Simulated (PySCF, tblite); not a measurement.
# C₄H₉NO₂: geometry, infrared bands and NMR shifts

What infrared bands and NMR shifts should C₄H₉NO₂ (`CC(C)(C)[N+](=O)[O-]`) show?

Programs: tblite 0.8.0 and PySCF 2.14.0, with density-fitted response routines of our own. Each step states its level of theory. These are calculated values for one molecule in the gas phase, unless marked as measured. Atoms count from 0, in the outputs and in this text.

## Step 1: The molecule as given

16 atoms, charge 0, multiplicity 1; geometry from: force field or distance geometry start.

Bonds of the start (Å): C0–C1 1.47, C1–C2 1.51, C1–C3 1.51, C1–N4 1.47, N4–O5 1.25, N4–O6 1.40, C0–H7 1.10, C0–H8 1.13, C0–H9 1.11, C2–H10 1.13, C2–H11 1.12, C2–H12 1.08, C3–H13 1.11, C3–H14 1.11, C3–H15 1.13.

## Step 2: Optimising the geometry with GFN2-xTB

Job settings and geometry (Å):

```
{"job": {"kind": "relax", "xc": "GFN2-xTB", "basis": "xTB"}, "charge": 0, "multiplicity": 1}
C     -0.821300    -0.691100    -1.009500
C     -0.038400     0.066400    -0.019000
C      1.124200     0.859000    -0.571200
C      0.526100    -0.914100     0.984400
N     -0.978200     0.930100     0.701100
O     -1.132900     0.813000     1.939100
O     -1.698500     1.885100    -0.028600
H     -0.587700    -1.768700    -1.020700
H     -1.899400    -0.662600    -0.667100
H     -0.780100    -0.278600    -2.042200
H      0.869700     1.953800    -0.652300
H      1.910900     0.811300     0.218900
H      1.535700     0.443900    -1.475900
H      1.589400    -1.139300     0.737100
H     -0.048000    -1.858300     0.891800
H      0.420900    -0.441000     2.002700
```

On the command line:

```
OMP_NUM_THREADS=1 python probes_run.py task.json out
```

This one command runs all jobs of the session in turn.

**Question.** This job is followed by: GFN2-xTB harmonic vibrations, gas phase; GIAO PBE0/pcSseg-1 NMR shielding, non-relativistic, gas phase. What will the session give for the following? strongest single infrared mode (GFN2-xTB); zero-point energy (GFN2-xTB); 13C shifts against TMS (PBE0/pcSseg-1, means over atoms taken as alike); 1H shifts against TMS (PBE0/pcSseg-1, means over atoms taken as alike); 15N shifts against NH3 (PBE0/pcSseg-1); 17O shifts against H2O (PBE0/pcSseg-1, means over atoms taken as alike).

The runs gave:

```
                                                               quantity                                                  value
                              strongest single infrared mode (GFN2-xTB)                                  1700 cm⁻¹, 434 km/mol
                                           zero-point energy (GFN2-xTB)                                          83.2 kcal/mol
13C shifts against TMS (PBE0/pcSseg-1, means over atoms taken as alike)                                         79.1, 30.3 ppm
 1H shifts against TMS (PBE0/pcSseg-1, means over atoms taken as alike)                                               1.60 ppm
                                 15N shifts against NH3 (PBE0/pcSseg-1)                                              430.6 ppm
17O shifts against H2O (PBE0/pcSseg-1, means over atoms taken as alike)                                              651.1 ppm
                               measured, and computed on the same scale  C1 δ 85.2, 79.1; C0 δ 26.9, 30.3; H7 δ 1.59, 1.60 ppm
```

What this shows: The optimisation took 66 steps and gained 1.685 eV; among the close pairs (by a distance rule), N4–O6 changed most, from 1.401 to 1.208 Å. All 42 modes are real, so the xTB geometry is a minimum. The strongest single mode, at 1700 cm⁻¹, moves mainly N4. GFN2-xTB is a fitted tight-binding method: band positions and strengths are rough. Its intensities can rank the bands wrongly. The most deshielded carbon is C1 (fully substituted sp3 carbon bonded to N), at 79.1 ppm: pulled downfield by the heteroatom. At PBE0/pcSseg-1: The widest tensor belongs to O5, O6: span 906 ppm, with a paramagnetic part of -713 ppm. 2 measured 13C shifts can be compared: mean absolute error 4.8 ppm, mean signed error -1.4 ppm. The one measured 1H shift is missed by +0.01 ppm (computed less measured, unscaled). Vibration, temperature and solvent are missing from the calculation, and it holds one conformer, so part of the miss against the measured shifts is not the functional's.

**Sources of the measured values.**

From Pretsch, Buehlmann, Badertscher, Structure Determination of Organic Compounds, 4th ed. (2009), for a solution: 13C shift of C1 against TMS 85.2 ppm; 13C shift of C0, C2, C3 against TMS 26.9 ppm; 1H shift of H7, H8, H9, H10, H11 and 4 more against TMS 1.59 ppm.

One of the runs behind this, the PBE0/pcSseg-1 NMR shielding run (16 atoms in its input), took 26 s of wall time on one thread (processor not recorded).
